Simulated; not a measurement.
**WO (triplet): trial inputs and their diagnosis**

2 inputs are run for WO (triplet) as typed; the log has to tell whether the result can be used and what must change.

Method: the settings change from run to run; program: unnamed code, Gaussian basis.

22 further runs of the same task are left out: 6 that didn't finish, 16 set aside as unsound or not needed.

### 1 The system

The geometry is a PBE0/def2-TZVP stationary point (not a proven minimum) of the parent state, kept for this charge and spin. No spin-orbit coupling is included. Elements past krypton take def2 core potentials.

2 atoms, charge 0, spin multiplicity 3.

Atoms are counted from 1 here; the program's logs count them from 0.

Bond lengths: W1–O2 1.703 Å.

### 2 Input 1

in.yaml

```yaml
crystal:
  periodic: [false, false, false]
  atoms:
    - {symbol: W, position_ang: [0.000000, 0.000000, 0.000000]}
    - {symbol: O, position_ang: [0.000000, 0.000000, 1.703200]}
basis:
  gaussian: {orbitals: def2-mTZVP}
magnetization: {spin_polarized: false, initial_magnetization: 3}
correlation: {method: ccsd, electrons: outside_noble_gas}
output: {forces: true}
```

Run with:

```
$ dft run in.yaml --threads 1 --pin off --events-out ev --progress --plain --max-ram 2393MiB
```

Log:

```text
Error: a molecule whose nuclei and cores have a total charge of 22 cannot have a net charge of 0 together with 3 unpaired electrons
```

Wall time 0.03 s (1 thread of Arm Neoverse V2, shared host).

**Diagnosis.** The run was refused. The number of unpaired electrons doesn't fit the electron count. To mend it, make charge and initial_magnetization agree.

### 3 Input 2

in.yaml

```yaml
crystal:
  periodic: [false, false, false]
  atoms:
    - {symbol: W, position_ang: [0.000000, 0.000000, 0.000000]}
    - {symbol: O, position_ang: [0.000000, 0.000000, 1.703200]}
basis:
  gaussian: {orbitals: def2-SVP}
magnetization: {spin_polarized: false, initial_magnetization: 6}
correlation: {method: bccd, electrons: outside_noble_gas}
accuracy: high
```

The command is unchanged.

Log (excerpt; [...] marks lines left out):

```text
Functional definition: HF
  name "HF"
  cite "Fock, Z. Phys. 61, 126 (1930) doi:10.1007/BF01340294"
  parent pbe
[...]
893 factors; integrals over basis functions are off by at most 3.4e-9 eV
[...]
mean field -3837.85392112 eV, -141.0385302103 hartree, gradient 2.2e-8 eV, S^2 12.000000; 25 other end points of the search recorded, 0 dependent functions left out
[...]
determinant -3837.85392112 eV, -141.0385302103 hartree, with singles and doubles -3844.18711439 eV, -141.2712707701 hartree
determinant -3837.37296054 eV, -141.0208552351 hartree, with singles and doubles -3843.73750196 eV, -141.2547478180 hartree
determinant -3836.59477874 eV, -140.9922575813 hartree, with singles and doubles -3842.77616427 eV, -141.2194193097 hartree
determinant -3836.19267094 eV, -140.9774803923 hartree, with singles and doubles -3842.32369897 eV, -141.2027915166 hartree
[...]
determinant -3834.68389711 eV, -140.9220339767 hartree, with singles and doubles -3840.86766739 eV, -141.1492833428 hartree
determinant -3834.67670684 eV, -140.9217697391 hartree, with singles and doubles -3840.80180991 eV, -141.1468631253 hartree
determinant -3837.85392112 eV, -141.0385302103 hartree, with singles and doubles -3844.19118108 eV, -141.2714202183 hartree
determinant -3837.37296054 eV, -141.0208552351 hartree, with singles and doubles -3843.73958250 eV, -141.2548242765 hartree
5 core orbitals not correlated: weight in the atoms' cores, before any rotation towards them, 0.967 or more for the frozen orbitals, at most 0.027 for the correlated occupied ones
reference -3837.85392112 eV, -141.0385302103 hartree; 9, 3 occupied and 32, 38 virtual orbitals, 893 factors
second order -5.79451784 eV of doubles, -0.08005222 eV of singles
cycle   1  -6.31060054 eV  change    2.7e-2 eV  update   1.3e-2
[...]
cycle  25  -6.31105412 eV  change   9.2e-10 eV  update   1.4e-9
Total energy: -3844.16497524 eV, -141.2704571715 hartree
```

Run time: 17 s. Hardware: 1 thread of Arm Neoverse V2, shared host.

Diagnosis: The run converged, which proves nothing about the input. Far too many unpaired electrons are asked for. Its energy belongs to the state of multiplicity 7, not to the triplet that was meant. Fix: set initial_magnetization to that of the wanted state.

### 4 Summary

```csv
input,level,ended,cause,time
1,CCSD on ROHF/def2-mTZVP,refused,the number of unpaired electrons doesn't fit the electron count,0.03 s
2,BCCD on ROHF/def2-SVP,converged,far too many unpaired electrons are asked for,17 s
```

1 refused, 1 converged. The input that converges on a wrong geometry or spin is the dangerous one: no error points at it, so geometry and ⟨S²⟩ have to be checked.
